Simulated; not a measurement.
# Molecular dynamics of Cs2LiYI6

Input:

```yaml
accuracy: low
crystal:
  lattice:
    - [11.98034, 5.99017, 5.99017]
    - [5.99017, 11.98034, 5.99017]
    - [5.99017, 5.99017, 11.98034]
  atoms:
    - { symbol: Cs, position: [0.375, 0.375, 0.375] }
    - { symbol: Cs, position: [0.125, 0.125, 0.125] }
    - { symbol: Li, position: [0.25, 0.25, 0.25] }
    - { symbol: "Y", position: [0.0, 0.0, 0.0] }
    - { symbol: I, position: [0.8770705, 0.3743098, 0.3743098] }
    - { symbol: I, position: [0.3743098, 0.3743098, 0.8770705] }
    - { symbol: I, position: [0.6229295, 0.1256902, 0.1256902] }
    - { symbol: I, position: [0.3743098, 0.8770705, 0.3743098] }
    - { symbol: I, position: [0.1256902, 0.6229295, 0.1256902] }
    - { symbol: I, position: [0.1256902, 0.1256902, 0.6229295] }
    - { symbol: Cs, position: [0.875, 0.875, 0.875] }
    - { symbol: Cs, position: [0.625, 0.625, 0.625] }
    - { symbol: Li, position: [0.75, 0.75, 0.75] }
    - { symbol: "Y", position: [0.5, 0.5, 0.5] }
    - { symbol: I, position: [0.3770705, 0.8743098, 0.8743098] }
    - { symbol: I, position: [0.8743098, 0.8743098, 0.3770705] }
    - { symbol: I, position: [0.1229295, 0.6256902, 0.6256902] }
    - { symbol: I, position: [0.8743098, 0.3770705, 0.8743098] }
    - { symbol: I, position: [0.6256902, 0.1229295, 0.6256902] }
    - { symbol: I, position: [0.6256902, 0.6256902, 0.1229295] }
basis:
  ecutwfc: 420.0
kpoints:
  mp_grid: { grid: [2, 2, 2] }
hamiltonian:
  xc: pbe
scf:
  occupations: { method: fermi_dirac, width: 0.3 }
  lower_state_search: "off"
md:
  timestep: 1
  n_steps: 600
  ensemble: nvt_langevin
  temperature: 300.0
  initial_velocities: maxwell_boltzmann
  seed: 957885
  friction: 0.02
  temperature_schedule: [{ n_steps: 600, end_temperature: 3500.0 }]
```

Run as:

```bash
$ dft run input.yaml --threads 4 --pin off --max-ram 10240MiB --backend cpu --events-out ev --progress --plain --runs-dir out
```

It starts from a structure without forces on its atoms.

Output, in part (step lines):

```
md step     0: t =     0.00 fs  T =   285.0 K (target 300.0 K)  F+E_penalty+E_count = -120973.82119014 eV  E_kin = 0.736782 eV  (8 SCF iters)
md step     1: t =     1.00 fs  T =   299.7 K (target 302.7 K)  F+E_penalty+E_count = -120973.82076723 eV  E_kin = 0.774764 eV  (6 SCF iters)
md step     2: t =     2.00 fs  T =   281.4 K (target 308.0 K)  F+E_penalty+E_count = -120973.81986239 eV  E_kin = 0.727425 eV  (6 SCF iters)
md step     3: t =     3.00 fs  T =   293.8 K (target 313.3 K)  F+E_penalty+E_count = -120973.81848341 eV  E_kin = 0.759456 eV  (6 SCF iters)
md step     4: t =     4.00 fs  T =   272.3 K (target 318.7 K)  F+E_penalty+E_count = -120973.81663500 eV  E_kin = 0.704055 eV  (6 SCF iters)
md step     5: t =     5.00 fs  T =   250.2 K (target 324.0 K)  F+E_penalty+E_count = -120973.81440154 eV  E_kin = 0.646735 eV  (4 SCF iters)
md step     6: t =     6.00 fs  T =   245.8 K (target 329.3 K)  F+E_penalty+E_count = -120973.81178048 eV  E_kin = 0.635470 eV  (4 SCF iters)
md step     7: t =     7.00 fs  T =   250.3 K (target 334.7 K)  F+E_penalty+E_count = -120973.80870353 eV  E_kin = 0.647008 eV  (4 SCF iters)
[... lines left out ...]
md step   599: t =   599.00 fs  T =  2507.2 K (target 3492.0 K)  F+E_penalty+E_count = -120968.64421928 eV  E_kin = 6.481576 eV  (5 SCF iters)
md step   600: t =   600.00 fs  T =  2538.2 K (target 3497.3 K)  F+E_penalty+E_count = -120968.64542871 eV  E_kin = 6.561882 eV  (7 SCF iters)
```

The steps, from the saved trajectory:

| time (fs) | T (K) | potential energy less start (eV) |
| --- | --- | --- |
| 0 | 285 | 0.000 |
| 20 | 286 | 0.087 |
| 40 | 302 | 0.286 |
| 60 | 447 | 0.416 |
| 80 | 465 | 0.448 |
| 100 | 649 | 0.470 |
| 120 | 519 | 0.527 |
| 140 | 789 | 0.702 |
| 160 | 982 | 0.935 |
| 180 | 1123 | 0.910 |
| 200 | 795 | 1.088 |
| 220 | 1109 | 1.124 |
| 240 | 950 | 1.029 |
| 260 | 940 | 1.207 |
| 280 | 1318 | 1.197 |
| 300 | 1718 | 1.086 |
| 320 | 1950 | 1.334 |
| 340 | 1853 | 2.023 |
| 360 | 1726 | 2.559 |
| 380 | 1974 | 2.580 |
| 400 | 1727 | 2.713 |
| 420 | 1753 | 3.519 |
| 440 | 2627 | 3.467 |
| 460 | 2275 | 3.305 |
| 480 | 2177 | 3.530 |
| 500 | 2690 | 3.436 |
| 520 | 2709 | 3.273 |
| 540 | 3663 | 3.826 |
| 560 | 2958 | 4.613 |
| 580 | 2852 | 4.969 |
| 600 | 2538 | 5.176 |

All steps were run. The schedule's set-point averaged 2700 K over the second half and the system 2342 K. A run of 0.6 ps of so small a system gives no equilibrium averages. Limits of this set-up: low accuracy level.

Mean squared displacements from the first frame to the last, about the centre of mass: Cs 0.32 Å², Li 1.33 Å², Y 0.35 Å², I 0.59 Å².

Last frame:

```xyz
20
Lattice="11.9803 5.9902 5.9902 5.9902 11.9803 5.9902 5.9902 5.9902 11.9803" Properties=species:S:1:pos:R:3
Cs 8.382 9.425 9.580
Cs 3.131 3.819 3.255
Li 5.952 6.503 6.382
Y -0.395 -0.072 0.108
I 15.614 13.001 12.067
I 12.329 12.935 14.916
I 8.263 6.714 6.771
I 12.183 15.381 12.145
I 6.054 9.248 5.542
I 5.768 6.555 9.156
Cs 21.139 21.165 21.052
Cs 14.984 15.315 14.575
Li 16.845 18.902 17.238
Y 12.328 12.370 11.796
I 15.070 18.753 18.552
I 17.902 17.636 14.973
I 9.515 12.253 11.285
I 18.481 14.570 18.927
I 12.732 9.490 12.268
I 12.514 13.047 9.062
```

Time of the run: 48 min on 4 threads of AMD EPYC 9R45 96-Core Processor (Zen 5), on a shared host, peak memory 4.3 GiB.
